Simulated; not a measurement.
# Li2Pd: under pressure, part 4 of 4

Aim: for Li2Pd, put it under pressure.

DFT LDA, scalar-relativistic, plane waves, PAW.

**7. Elastic constants at 15 GPa**

Contents of input.yaml:

```yaml
crystal:
  lattice:
    - [3.8243255164, 0.0, 0.0]
    - [-1.9121627582, 3.3119630495, 0.0]
    - [0.0, 0.0, 2.5601422281]
  atoms:
    - { symbol: Li, position: [0.3333333333, 0.6666666667, 0.5] }
    - { symbol: Li, position: [0.6666666667, 0.3333333333, 0.5] }
    - { symbol: Pd, position: [0.0, 0.0, 0.0] }
basis:
  ecutwfc: 420
kpoints:
  mp_grid: { grid: [12, 12, 16] }
hamiltonian:
  xc: lda
scf:
  occupations: { method: fermi_dirac, width: 0.15 }
output:
  forces: true
  stress: true
  eigenvalues: true
elastic:
  mode: relaxed_ion
  amplitude: 0.005
  stencil: two_point
```

Launch:

```
$ dft run input.yaml --threads 1 --pin off --max-ram 3072MiB --backend cpu --events-out ev --progress --plain --runs-dir out
```

Log:

```text
Warning: RAYON_NUM_THREADS=1 ignored (pool sized by the plan → 1); use --threads N
band count auto-derived: 17 (N_el = 24.0; filled up to band 12; 16 by the electrons, moments and atoms)
[... 7 set-up lines as earlier in the session ...]
Crystal: 3 atoms, lattice volume = 32.427 Å³
Basis set: ecut = 420 eV, 633 PW (Γ)
Bands: 17, of which v1, the nominal top of the filled ones, is band 12 counted from 1 (11 counted from 0)
[... 1 set-up line as earlier in the session ...]
Space group: P6/mmm (ITA 191), of the structure as read, at distance tolerance 3.2e-5 Å
k-points: 171 of 2304
[... 9 set-up lines as earlier in the session ...]
SCF iter   1: F=—  HF=-7248.770526 eV  |F-HF|=—  |Δ(HF+E_count)|=         —  Δρ=9.94e-3  dr2=1.88e-2  ethr=1.77e-3  ⟨swp⟩=5.0  Hψ=13661  notcnv=0
preconditioner: auto → none  [metal: Δε(μ)=0.044 eV  Ē_g=9.881 eV  σ=0.150 eV  W_gap=0.07  n_scr=8 (ndim 8)  ℏωp=22.6 eV  f_vac=0.000  D(μ)=0.64/eV (n_scr^D=0)  sad-step TF]
SCF iter   2: F=—  HF=-7248.758520 eV  |F-HF|=—  |Δ(HF+E_count)|=   1.20e-2  Δρ=4.94e-3  dr2=5.53e-3  ethr=7.85e-5  ⟨swp⟩=2.0  Hψ=4685  notcnv=0  defer=3
SCF iter   3: F=—  HF=-7248.755504 eV  |F-HF|=—  |Δ(HF+E_count)|=   3.02e-3  Δρ=4.13e-4  dr2=2.79e-5  ethr=2.30e-5  ⟨swp⟩=2.6  Hψ=4174  notcnv=0  defer=3
SCF iter   4: F=—  HF=-7248.755503 eV  |F-HF|=—  |Δ(HF+E_count)|=   4.15e-7  Δρ=5.55e-5  dr2=5.31e-7  ethr=1.16e-7  ⟨swp⟩=2.4  Hψ=4770  notcnv=0  defer=3
SCF iter   5: F=—  HF=-7248.755499 eV  |F-HF|=—  |Δ(HF+E_count)|=   4.07e-6  Δρ=8.75e-6  dr2=1.97e-8  ethr=2.21e-9  ⟨swp⟩=2.2  Hψ=5036  notcnv=0  defer=3
SCF iter   6: F=—  HF=-7248.755499 eV  |F-HF|=—  |Δ(HF+E_count)|=   1.03e-9  Δρ=2.45e-6  dr2=1.44e-9  ethr=8.22e-11  ⟨swp⟩=2.0  Hψ=3828  notcnv=0  defer=3
SCF iter   7: F=—  HF=-7248.755499 eV  |F-HF|=—  |Δ(HF+E_count)|=  1.56e-10  Δρ=2.93e-7  dr2=1.29e-11  ethr=6.00e-12  ⟨swp⟩=2.2  Hψ=3920  notcnv=0  defer=3
SCF iter   8: F=—  HF=-7248.755499 eV  |F-HF|=—  |Δ(HF+E_count)|=  2.73e-12  Δρ=3.35e-8  dr2=1.37e-13  ethr=5.39e-14 (applied; sched 1.00e-12)  ⟨swp⟩=2.1  Hψ=4442  notcnv=0  defer=15
SCF iter   9: F=-7248.755499 eV  HF=-7248.755499 eV  |F-HF|=1.82e-12  |Δ(HF+E_count)|=    0.00e0  Δρ=2.76e-9  dr2=1.12e-15  ethr=1.00e-12  ⟨swp⟩=3.4  Hψ=7981  notcnv=0
SCF 1 converged in 9 iterations: F = -7248.755499 eV  dr2 = 1.12e-15
Crystal: 3 atoms, lattice volume = 32.265 Å³
[... 1 set-up line as earlier in the session ...]
k-points: 387 of 2304
[... 2 set-up lines as earlier in the session ...]
iter 1 solved again at ethr=5.01e-4 eV; its pass at ethr=3.10e-3 eV (dr2=1.20e-1 eV) is discarded
SCF iter   1: F=—  HF=-7248.766973 eV  |F-HF|=—  |Δ(HF+E_count)|=         —  Δρ=1.99e-2  dr2=1.20e-1  ethr=5.01e-4  ⟨swp⟩=1.0  Hψ=39696  notcnv=0
preconditioner: auto → none  [metal: Δε(μ)=0.064 eV  Ē_g=9.829 eV  σ=0.150 eV  W_gap=0.11  n_scr=8 (ndim 8)  ℏωp=22.6 eV  f_vac=0.000  D(μ)=0.64/eV (n_scr^D=0)]
SCF iter   2: F=—  HF=-7248.740381 eV  |F-HF|=—  |Δ(HF+E_count)|=   2.66e-2  Δρ=3.13e-3  dr2=2.40e-3  ethr=5.00e-4  ⟨swp⟩=2.5  Hψ=10786  notcnv=0
SCF iter   3: F=—  HF=-7248.739893 eV  |F-HF|=—  |Δ(HF+E_count)|=   4.88e-4  Δρ=9.42e-4  dr2=1.17e-4  ethr=9.98e-6  ⟨swp⟩=2.0  Hψ=10375  notcnv=0
SCF iter   4: F=—  HF=-7248.739907 eV  |F-HF|=—  |Δ(HF+E_count)|=   1.38e-5  Δρ=1.81e-4  dr2=2.26e-6  ethr=4.89e-7  ⟨swp⟩=2.1  Hψ=10759  notcnv=0
SCF iter   5: F=—  HF=-7248.739906 eV  |F-HF|=—  |Δ(HF+E_count)|=   7.57e-7  Δρ=1.51e-5  dr2=2.41e-8  ethr=9.43e-9  ⟨swp⟩=2.0  Hψ=10443  notcnv=0
SCF iter   6: F=—  HF=-7248.739906 eV  |F-HF|=—  |Δ(HF+E_count)|=   9.20e-9  Δρ=2.16e-6  dr2=9.07e-10  ethr=1.01e-10  ⟨swp⟩=2.1  Hψ=9982  notcnv=0
SCF iter   7: F=—  HF=-7248.739906 eV  |F-HF|=—  |Δ(HF+E_count)|=  3.46e-11  Δρ=2.18e-7  dr2=9.92e-12  ethr=3.78e-12  ⟨swp⟩=2.0  Hψ=8866  notcnv=0
SCF iter   8: F=—  HF=-7248.739906 eV  |F-HF|=—  |Δ(HF+E_count)|=  1.82e-12  Δρ=3.83e-8  dr2=3.17e-13  ethr=4.13e-14 (applied; sched 1.00e-12)  ⟨swp⟩=2.4  Hψ=11210  notcnv=0  defer=1
SCF iter   9: F=-7248.739906 eV  HF=-7248.739906 eV  |F-HF|=1.82e-12  |Δ(HF+E_count)|=  1.82e-12  Δρ=9.88e-10  dr2=9.20e-17  ethr=1.00e-12  ⟨swp⟩=3.8  Hψ=18258  notcnv=0
SCF 2 converged in 9 iterations: F = -7248.739906 eV  dr2 = 9.20e-17
relax step   1: F+E_penalty+E_count = -7248.73990608 eV  Δ(F+E_penalty+E_count) = +0.000e0 eV  max|allowed force component| = 5.363e-3 eV/Å  Δτ_max = 0.0000 Å  (9 SCF iters, accepted)
[... 1 set-up line as earlier in the session ...]
iter 1 solved again at ethr=1.19e-9 eV; its pass at ethr=3.10e-3 eV (dr2=2.87e-7 eV) is discarded
SCF iter   1: F=—  HF=-7248.739909 eV  |F-HF|=—  |Δ(HF+E_count)|=         —  Δρ=2.53e-5  dr2=2.98e-7  ethr=1.19e-9  ⟨swp⟩=1.5  Hψ=31422  notcnv=0
preconditioner: auto → none  [metal: Δε(μ)=0.023 eV  Ē_g=9.949 eV  σ=0.150 eV  W_gap=0.04  n_scr=8 (ndim 8)  ℏωp=22.6 eV  f_vac=0.000  D(μ)=0.65/eV (n_scr^D=6)]
SCF iter   2: F=—  HF=-7248.739909 eV  |F-HF|=—  |Δ(HF+E_count)|=   1.15e-7  Δρ=8.18e-6  dr2=1.49e-8  ethr=1.19e-9  ⟨swp⟩=2.0  Hψ=8450  notcnv=0
SCF iter   3: F=—  HF=-7248.739909 eV  |F-HF|=—  |Δ(HF+E_count)|=   3.41e-9  Δρ=1.92e-6  dr2=3.10e-10  ethr=6.23e-11  ⟨swp⟩=2.4  Hψ=9533  notcnv=0
SCF iter   4: F=—  HF=-7248.739909 eV  |F-HF|=—  |Δ(HF+E_count)|=  2.49e-10  Δρ=8.70e-8  dr2=9.94e-13  ethr=1.29e-12  ⟨swp⟩=1.2  Hψ=6739  notcnv=0
iter 5 did not close the SCF: its close was put off for the readings that it lacked (scf_convergence_deferred on its scf_iter line)
SCF iter   5: F=-7248.739909 eV  HF=-7248.739909 eV  |F-HF|=2.73e-12  |Δ(HF+E_count)|=    0.00e0  Δρ=9.18e-9  dr2=2.40e-14  ethr=4.14e-15 (applied; sched 1.00e-12)  ⟨swp⟩=2.1  Hψ=10612  notcnv=0  defer=23
iter 6 did not close the SCF: its close was put off for the readings that it lacked (scf_convergence_deferred on its scf_iter line)
SCF iter   6: F=-7248.739909 eV  HF=-7248.739909 eV  |F-HF|=9.09e-13  |Δ(HF+E_count)|=  9.09e-13  Δρ=1.72e-9  dr2=7.57e-16  ethr=4.17e-16 (applied; sched 1.00e-12)  ⟨swp⟩=1.0  Hψ=6552  notcnv=0  defer=27
iter 7 did not close the SCF: its close was put off for the readings that it lacked (scf_convergence_deferred on its scf_iter line)
SCF iter   7: F=-7248.739909 eV  HF=-7248.739909 eV  |F-HF|=0.00e0  |Δ(HF+E_count)|=  9.09e-13  Δρ=5.65e-10  dr2=8.40e-17  ethr=4.17e-16 (applied; sched 1.00e-12)  ⟨swp⟩=1.0  Hψ=6552  notcnv=0  defer=27
iter 8 did not close the SCF: its close was put off for the readings that it lacked (scf_convergence_deferred on its scf_iter line)
SCF iter   8: F=-7248.739909 eV  HF=-7248.739909 eV  |F-HF|=9.09e-13  |Δ(HF+E_count)|=  9.09e-13  Δρ=1.12e-10  dr2=3.33e-18  ethr=4.17e-16 (applied; sched 1.00e-12)  ⟨swp⟩=1.0  Hψ=6552  notcnv=0  defer=27
SCF iter   9: F=-7248.739909 eV  HF=-7248.739909 eV  |F-HF|=0.00e0  |Δ(HF+E_count)|=    0.00e0  Δρ=2.03e-11  dr2=9.71e-20  ethr=1.00e-12  ⟨swp⟩=1.0  Hψ=14679  notcnv=0
SCF 3 converged in 9 iterations: F = -7248.739909 eV  dr2 = 9.71e-20
relax step   2: F+E_penalty+E_count = -7248.73990867 eV  Δ(F+E_penalty+E_count) = -2.598e-6 eV  max|allowed force component| = 2.258e-3 eV/Å  Δτ_max = 0.0003 Å  (9 SCF iters, accepted)
SCF iter   1: F=—  HF=-7248.739909 eV  |F-HF|=—  |Δ(HF+E_count)|=         —  Δρ=1.84e-5  dr2=1.58e-7  ethr=6.58e-9  ⟨swp⟩=5.1  Hψ=27351  notcnv=0
SCF iter   2: F=—  HF=-7248.739909 eV  |F-HF|=—  |Δ(HF+E_count)|=   6.04e-8  Δρ=5.91e-6  dr2=7.86e-9  ethr=6.58e-10  ⟨swp⟩=1.0  Hψ=9675  notcnv=0
SCF iter   3: F=—  HF=-7248.739909 eV  |F-HF|=—  |Δ(HF+E_count)|=   1.83e-9  Δρ=1.39e-6  dr2=1.62e-10  ethr=3.27e-11  ⟨swp⟩=2.4  Hψ=9524  notcnv=0
SCF iter   4: F=—  HF=-7248.739909 eV  |F-HF|=—  |Δ(HF+E_count)|=  1.29e-10  Δρ=7.01e-8  dr2=9.11e-13  ethr=6.76e-13 (applied; sched 1.00e-12)  ⟨swp⟩=1.3  Hψ=7200  notcnv=0
iter 5 did not close the SCF: its close was put off for the readings that it lacked (scf_convergence_deferred on its scf_iter line)
SCF iter   5: F=-7248.739909 eV  HF=-7248.739909 eV  |F-HF|=0.00e0  |Δ(HF+E_count)|=  1.82e-12  Δρ=1.84e-8  dr2=5.29e-14  ethr=3.80e-15 (applied; sched 1.00e-12)  ⟨swp⟩=2.0  Hψ=10797  notcnv=0  defer=27
iter 6 did not close the SCF: its close was put off for the readings that it lacked (scf_convergence_deferred on its scf_iter line)
SCF iter   6: F=-7248.739909 eV  HF=-7248.739909 eV  |F-HF|=9.09e-13  |Δ(HF+E_count)|=    0.00e0  Δρ=2.99e-9  dr2=1.93e-15  ethr=4.17e-16 (applied; sched 1.00e-12)  ⟨swp⟩=2.1  Hψ=10994  notcnv=0  defer=27
iter 7 did not close the SCF: its close was put off for the readings that it lacked (scf_convergence_deferred on its scf_iter line)
SCF iter   7: F=-7248.739909 eV  HF=-7248.739909 eV  |F-HF|=0.00e0  |Δ(HF+E_count)|=  1.82e-12  Δρ=6.28e-10  dr2=8.60e-17  ethr=4.17e-16 (applied; sched 1.00e-12)  ⟨swp⟩=1.0  Hψ=6552  notcnv=0  defer=27
iter 8 did not close the SCF: its close was put off for the readings that it lacked (scf_convergence_deferred on its scf_iter line)
SCF iter   8: F=-7248.739909 eV  HF=-7248.739909 eV  |F-HF|=0.00e0  |Δ(HF+E_count)|=    0.00e0  Δρ=1.40e-10  dr2=3.97e-18  ethr=4.17e-16 (applied; sched 1.00e-12)  ⟨swp⟩=1.0  Hψ=6552  notcnv=0  defer=27
SCF iter   9: F=-7248.739909 eV  HF=-7248.739909 eV  |F-HF|=0.00e0  |Δ(HF+E_count)|=    0.00e0  Δρ=1.90e-11  dr2=8.09e-20  ethr=1.00e-12  ⟨swp⟩=1.0  Hψ=14679  notcnv=0
SCF 4 converged in 9 iterations: F = -7248.739909 eV  dr2 = 8.09e-20
relax step   3: F+E_penalty+E_count = -7248.73990923 eV  Δ(F+E_penalty+E_count) = -5.594e-7 eV  max|allowed force component| = 1.147e-6 eV/Å  Δτ_max = 0.0002 Å  (9 SCF iters, accepted)
[... 25 lines left out ...]
relax step   1: F+E_penalty+E_count = -7248.77027740 eV  Δ(F+E_penalty+E_count) = +0.000e0 eV  max|allowed force component| = 5.624e-3 eV/Å  Δτ_max = 0.0000 Å  (9 SCF iters, accepted)
[... 16 lines left out ...]
relax step   2: F+E_penalty+E_count = -7248.77028091 eV  Δ(F+E_penalty+E_count) = -3.508e-6 eV  max|allowed force component| = 6.335e-5 eV/Å  Δτ_max = 0.0006 Å  (9 SCF iters, accepted)
[... 14 lines left out ...]
relax step   3: F+E_penalty+E_count = -7248.77028091 eV  Δ(F+E_penalty+E_count) = -4.457e-10 eV  max|allowed force component| = 3.395e-8 eV/Å  Δτ_max = 0.0000 Å  (8 SCF iters, accepted)
[... 45 lines left out ...]
relax step   1: F+E_penalty+E_count = -7248.75540072 eV  Δ(F+E_penalty+E_count) = +0.000e0 eV  max|allowed force component| = 8.683e-5 eV/Å  Δτ_max = 0.0000 Å  (8 SCF iters, accepted)
[... 14 lines left out ...]
relax step   2: F+E_penalty+E_count = -7248.75540072 eV  Δ(F+E_penalty+E_count) = -6.903e-10 eV  max|allowed force component| = 3.599e-5 eV/Å  Δτ_max = 0.0000 Å  (7 SCF iters, accepted)
[... 22 lines left out ...]
relax step   1: F+E_penalty+E_count = -7248.75540072 eV  Δ(F+E_penalty+E_count) = +0.000e0 eV  max|allowed force component| = 8.683e-5 eV/Å  Δτ_max = 0.0000 Å  (8 SCF iters, accepted)
iter 1 solved again at ethr=1.00e-12 eV; its pass at ethr=3.10e-3 eV (dr2=7.34e-11 eV) is discarded
SCF iter   1: F=—  HF=-7248.755401 eV  |F-HF|=—  |Δ(HF+E_count)|=         —  Δρ=4.13e-7  dr2=8.03e-11  ethr=1.00e-12  ⟨swp⟩=2.4  Hψ=54309  notcnv=0
SCF iter   2: F=—  HF=-7248.755401 eV  |F-HF|=—  |Δ(HF+E_count)|=  3.00e-11  Δρ=1.34e-7  dr2=4.02e-12  ethr=3.35e-13 (applied; sched 1.00e-12)  ⟨swp⟩=2.1  Hψ=13842  notcnv=0
iter 3 did not close the SCF: its close was put off for the readings that it lacked (scf_convergence_deferred on its scf_iter line)
SCF iter   3: F=-7248.755401 eV  HF=-7248.755401 eV  |F-HF|=1.82e-12  |Δ(HF+E_count)|=  2.73e-12  Δρ=3.15e-8  dr2=8.33e-14  ethr=1.68e-14 (applied; sched 1.00e-12)  ⟨swp⟩=2.4  Hψ=15516  notcnv=0
iter 4 did not close the SCF: its close was put off for the readings that it lacked (scf_convergence_deferred on its scf_iter line)
SCF iter   4: F=-7248.755401 eV  HF=-7248.755401 eV  |F-HF|=1.82e-12  |Δ(HF+E_count)|=  9.09e-13  Δρ=1.33e-9  dr2=2.16e-16  ethr=4.17e-16 (applied; sched 1.00e-12)  ⟨swp⟩=1.1  Hψ=10755  notcnv=0
iter 5 did not close the SCF: its close was put off for the readings that it lacked (scf_convergence_deferred on its scf_iter line)
SCF iter   5: F=-7248.755401 eV  HF=-7248.755401 eV  |F-HF|=0.00e0  |Δ(HF+E_count)|=  2.73e-12  Δρ=2.48e-10  dr2=1.59e-17  ethr=4.17e-16 (applied; sched 1.00e-12)  ⟨swp⟩=1.0  Hψ=10701  notcnv=0
iter 6 did not close the SCF: its close was put off for the readings that it lacked (scf_convergence_deferred on its scf_iter line)
SCF iter   6: F=-7248.755401 eV  HF=-7248.755401 eV  |F-HF|=1.82e-12  |Δ(HF+E_count)|=  1.82e-12  Δρ=7.16e-11  dr2=1.28e-18  ethr=4.17e-16 (applied; sched 1.00e-12)  ⟨swp⟩=1.0  Hψ=10701  notcnv=0
SCF iter   7: F=-7248.755401 eV  HF=-7248.755401 eV  |F-HF|=1.82e-12  |Δ(HF+E_count)|=    0.00e0  Δρ=8.71e-12  dr2=1.29e-20  ethr=1.00e-12  ⟨swp⟩=1.0  Hψ=23973  notcnv=0
SCF 16 converged in 7 iterations: F = -7248.755401 eV  dr2 = 1.29e-20
relax step   2: F+E_penalty+E_count = -7248.75540072 eV  Δ(F+E_penalty+E_count) = -6.858e-10 eV  max|allowed force component| = 3.599e-5 eV/Å  Δτ_max = 0.0000 Å  (7 SCF iters, accepted)
iter 1 solved again at ethr=1.00e-12 eV; its pass at ethr=3.10e-3 eV (dr2=8.66e-16 eV) is discarded
SCF iter   1: F=—  HF=-7248.755401 eV  |F-HF|=—  |Δ(HF+E_count)|=         —  Δρ=3.86e-11  dr2=1.73e-19  ethr=1.00e-12  ⟨swp⟩=1.0  Hψ=50383  notcnv=0
iter 2 did not close the SCF: its close was put off for the readings that it lacked (scf_convergence_deferred on its scf_iter line)
SCF iter   2: F=-7248.755401 eV  HF=-7248.755401 eV  |F-HF|=0.00e0  |Δ(HF+E_count)|=    0.00e0  Δρ=2.21e-11  dr2=7.42e-20  ethr=4.17e-16 (applied; sched 1.00e-12)  ⟨swp⟩=2.1  Hψ=18331  notcnv=0
iter 3 did not close the SCF: its close was put off for the readings that it lacked (scf_convergence_deferred on its scf_iter line)
SCF iter   3: F=-7248.755401 eV  HF=-7248.755401 eV  |F-HF|=9.09e-13  |Δ(HF+E_count)|=  9.09e-13  Δρ=1.39e-11  dr2=2.82e-20  ethr=4.17e-16 (applied; sched 1.00e-12)  ⟨swp⟩=1.0  Hψ=10744  notcnv=0
iter 4 did not close the SCF: its close was put off for the readings that it lacked (scf_convergence_deferred on its scf_iter line)
SCF iter   4: F=-7248.755401 eV  HF=-7248.755401 eV  |F-HF|=2.73e-12  |Δ(HF+E_count)|=  2.73e-12  Δρ=1.85e-12  dr2=4.23e-22  ethr=4.17e-16 (applied; sched 1.00e-12)  ⟨swp⟩=1.0  Hψ=10744  notcnv=0
iter 5 did not close the SCF: its close was put off for the readings that it lacked (scf_convergence_deferred on its scf_iter line)
SCF iter   5: F=-7248.755401 eV  HF=-7248.755401 eV  |F-HF|=9.09e-13  |Δ(HF+E_count)|=    0.00e0  Δρ=7.75e-13  dr2=7.56e-23  ethr=4.17e-16 (applied; sched 1.00e-12)  ⟨swp⟩=1.0  Hψ=10744  notcnv=0
SCF iter   6: F=-7248.755401 eV  HF=-7248.755401 eV  |F-HF|=1.82e-12  |Δ(HF+E_count)|=  1.82e-12  Δρ=4.72e-13  dr2=3.29e-23  ethr=1.00e-12  ⟨swp⟩=1.0  Hψ=24016  notcnv=0
SCF 17 converged in 6 iterations: F = -7248.755401 eV  dr2 = 3.29e-23
SCF converged after 9 iterations
Free energy (F): -7248.755499 eV
Harris-Foulkes:  -7248.755499 eV  (|F-HF|=1.82e-12)
Internal energy: -7248.706664 eV  (E = F + TS)
E sigma→0 (E₀):  -7248.731082 eV
Entropy (-TS):   -0.048835 eV (-16.278 meV/atom)
Fermi energy:    11.646055 eV
--- Per-component energies (eV) ---
  E_band       = -405.437827
  E_kinetic    = 567.930391
  E_local      = -2697.687757  (includes V_loc(G=0)·N_el)
  E_nonlocal   = 156.436253
  E_hartree    = 1084.160350
  E_xc         = -192.417068
  E_vxc        = -243.582151  (∫ρ·V_xc dr)
  E_paw        = -3660.835525  (= ΣΔE_a)
  E_vpaw       = -356.855507  (= ΣTr[D̂ρ^β])
  E_aug_tail   = 0.000244  (compensation charges beyond the density's cutoff)
  E_ewald      = -2506.974287
  E_core_change = 0.680734  (= ΣΔE_core)
  E_smearing   = -0.048835  (= −TS)
  E_closure    = -0.000000  (closes the sum)
  Σ components = -7248.755499   (vs F -7248.755499, Δ=0.00e0)
--- Forces (eV/Å), atoms counted from 1 ---
  atom   1  Li     0.00000000     0.00000000     0.00000000
  atom   2  Li    -0.00000000    -0.00000000    -0.00000000
  atom   3  Pd     0.00000000    -0.00000000     0.00000000
  max |Σ_I F_I| component: 3.47e-18 eV/Å
--- Stress (GPa, compression-positive) ---
       15.005235       0.000000       0.000000
        0.000000      15.005235       0.000000
        0.000000       0.000000      15.017204
  P = ⅓ Tr σ = 15.0092 GPa (150.092 kbar)
--- Band table (eV; the first three rows and the last of 171) ---
  k-point 0: bands = ["-72.6969", "-38.4791", "-38.4791", "-38.3007", "-33.0690", "-32.8042", "5.6723", "6.9219", "7.7779", "7.7779", "10.2855", "10.2855", "16.6533", "16.6533", "18.4370", "18.4370", "22.6233"]
  k-point 1: bands = ["-72.6951", "-38.4773", "-38.4773", "-38.3190", "-33.0667", "-32.8027", "5.7875", "6.9816", "7.8151", "7.8151", "10.1220", "10.1220", "16.8937", "16.8937", "18.4451", "18.4451", "22.4827"]
  k-point 2: bands = ["-72.6899", "-38.4720", "-38.4720", "-38.3709", "-33.0600", "-32.7984", "6.0923", "7.1908", "7.9230", "7.9230", "9.7039", "9.7039", "17.5449", "17.5449", "18.4676", "18.4676", "21.2471"]
  k-point 170: bands = ["-72.6484", "-38.7674", "-38.4347", "-38.4347", "-32.8889", "-32.8889", "7.0910", "7.0910", "8.7804", "8.7804", "10.3617", "12.8176", "13.9810", "13.9810", "18.0962", "19.9418", "19.9418"]
--- Elastic constants: 3 strain directions × 2 members + reference (group order 24) ---
  dense FFT box of the reference and of every strained cell: 27×27×18
  strains applied: 11, 33, 23; error gains: componentwise 1.00 (the most a stress slope's error grows in a printed constant), spectral 1.41 (1 for all six strains in a standard setting)
  C = ∂σ_k/∂η_j (tension-positive GPa; Voigt order 11 22 33 23 13 12):
       159.865     78.162     84.963     -0.000      0.000      0.000
        78.162    159.865     84.963     -0.000      0.000      0.000
        84.990     84.990    314.879     -0.000      0.000      0.000
         0.000     -0.000      0.000     31.344     -0.000     -0.000
        -0.000     -0.000      0.000     -0.000     31.344     -0.000
        -0.000      0.000     -0.000     -0.000      0.000     40.852
  reference stress σ⁰ (GPa):    -15.005    -15.005    -15.017     -0.000     -0.000     -0.000
  C* (energy form; C + prestress term) asymmetry max|C*_kj − C*_jk| = 1.551e-2 GPa — a small one proves nothing (zero by symmetry where the batch's group is 432, −43m or m−3m); a large one is finite-difference/SCF noise where every solve meets its electron count
  moduli (Voigt/Reuss/Hill, GPa): K = 125.65/114.62/120.14   G = 46.47/39.93/43.20   E = 115.73   ν = 0.339
  mechanically stable: yes (min eigenvalue of sym C = 31.34 GPa)
  the stresses are not corrected for the forces that the relaxations left standing (`elastic.f_tol`)
  strain η (Voigt 11):  stress-route row diagonal C_11 = 159.87 GPa, energy-path curvature d²(F+E_count+ΔE)/dδ²/Ω₀ = 159.88 GPa
         δ    σ_11 (GPa)             F (eV)   n_scf  n_hpsi   n_pw
    -5.000e-3     -15.8116       -7248.7399092       6   81928    645   relax 3 steps, max|allowed force component| 1.15e-6 eV/Å
     5.000e-3     -14.2129       -7248.7702809       6   81961    652   relax 3 steps, max|allowed force component| 3.40e-8 eV/Å
  strain η (Voigt 33):  stress-route row diagonal C_33 = 314.88 GPa, energy-path curvature d²(F+E_count+ΔE)/dδ²/Ω₀ = 314.78 GPa
         δ    σ_33 (GPa)             F (eV)   n_scf  n_hpsi   n_pw
    -5.000e-3     -16.6329       -7248.7394924       8   49698    645   relax 0 steps, max|allowed force component| 1.16e-17 eV/Å
     5.000e-3     -13.4841       -7248.7699126       5   39159    651   relax 0 steps, max|allowed force component| 1.85e-17 eV/Å
  strain η (Voigt 23):  stress-route row diagonal C_44 = 31.34 GPa, energy-path curvature d²(F+E_count+ΔE)/dδ²/Ω₀ = 38.85 GPa
         δ    σ_23 (GPa)             F (eV)   n_scf  n_hpsi   n_pw
    -5.000e-3      -0.1567       -7248.7554007       6  133806    647   relax 2 steps, max|allowed force component| 3.60e-5 eV/Å
     5.000e-3       0.1567       -7248.7554007       6  133810    647   relax 2 steps, max|allowed force component| 3.60e-5 eV/Å
```

Run time: 3.3 min. Hardware: 1 thread of Arm Neoverse V1, shared host; peak memory 0.58 GiB.

The cell stands under 15.0 GPa, so these are stress–strain coefficients at that pressure.

Derived from the tensor and the density, 6.160 g/cm³, with v_l = √((B+4G/3)/ρ), v_t = √(G/ρ), v_m = [(2/v_t³+1/v_l³)/3]^(−1/3) and Θ = (ħ/k_B)·v_m·(6π²n/V)^(1/3):

| quantity | value |
| --- | --- |
| bulk modulus B | 120.1 GPa |
| shear modulus G | 43.2 GPa |
| B/G | 2.78 |
| universal anisotropy index | 0.92 |
| sound speeds v_l, v_t | 5371, 2648 m/s |
| Debye temperature Θ | 400 K |

Young's modulus by Cartesian direction:

```
direction  E (GPa)
(1, 0, 0)      115
(0, 1, 0)      115
(0, 0, 1)      254
(1, 1, 0)      115
(1, 0, 1)       96
(0, 1, 1)       96
(1, 1, 1)       93
```

**8. Pressure by pressure**

– marks what wasn't computed in this session; modes, where two pressures or more have them, stand by rank, without the LO field. With fixed occupations a gap that closes under pressure can go unseen.

|  | 0 GPa | 5 GPa | 15 GPa |
| --- | --- | --- | --- |
| volume (Å³/atom) | 12.89 | 11.99 | 10.81 |
| gap on the mesh (eV) | 0.00 | 0.00 | 0.00 |
| mode 1 (cm⁻¹) | 95i | 84i | 60i |
| mode 2 (cm⁻¹) | 206 | 234 | 281 |
| mode 3 (cm⁻¹) | 255 | 298 | 360 |
| mode 5 (cm⁻¹) | 494 | 535 | 596 |
| C11 (GPa) | – | 117 | 160 |
| C12 (GPa) | – | 53 | 78 |
| C44 (GPa) | – | 22 | 31 |
| B, Voigt (GPa) | – | 87 | 126 |

**9. Results**

The summary covers parts 1 to 4.

| quantity | value |
| --- | --- |
| optical modes at Γ at 5 GPa | 84i to 535 cm⁻¹ |
| C11, C12, C44 (relaxed-ion at 5 GPa) | 117, 53, 22 GPa |
| C33, C13, C66 (relaxed-ion at 5 GPa) | 247, 49, 32 GPa |
| optical modes at Γ at 15 GPa | 60i to 596 cm⁻¹ |
| C11, C12, C44 (relaxed-ion at 15 GPa) | 160, 78, 31 GPa |
| C33, C13, C66 (relaxed-ion at 15 GPa) | 315, 85, 41 GPa |
| volume at 15 GPa | 0.838 of that at rest |

**Reading.** 1 of the 6 optical modes at Γ at 5 GPa is imaginary, down to 84i cm⁻¹: the structure is a saddle point and would distort without enlarging its cell. 1 of the 6 optical modes at Γ at 15 GPa is imaginary, down to 60i cm⁻¹: the structure is a saddle point and would distort without enlarging its cell. At 15 GPa the volume is 16.2 % smaller. From 0 to 15 GPa the highest mode moves by +102 cm⁻¹ and the lowest goes from 95i to 60i cm⁻¹. Other phases may be more stable at such pressures. In a metal such response values depend on mesh and smearing, which were not converged here.
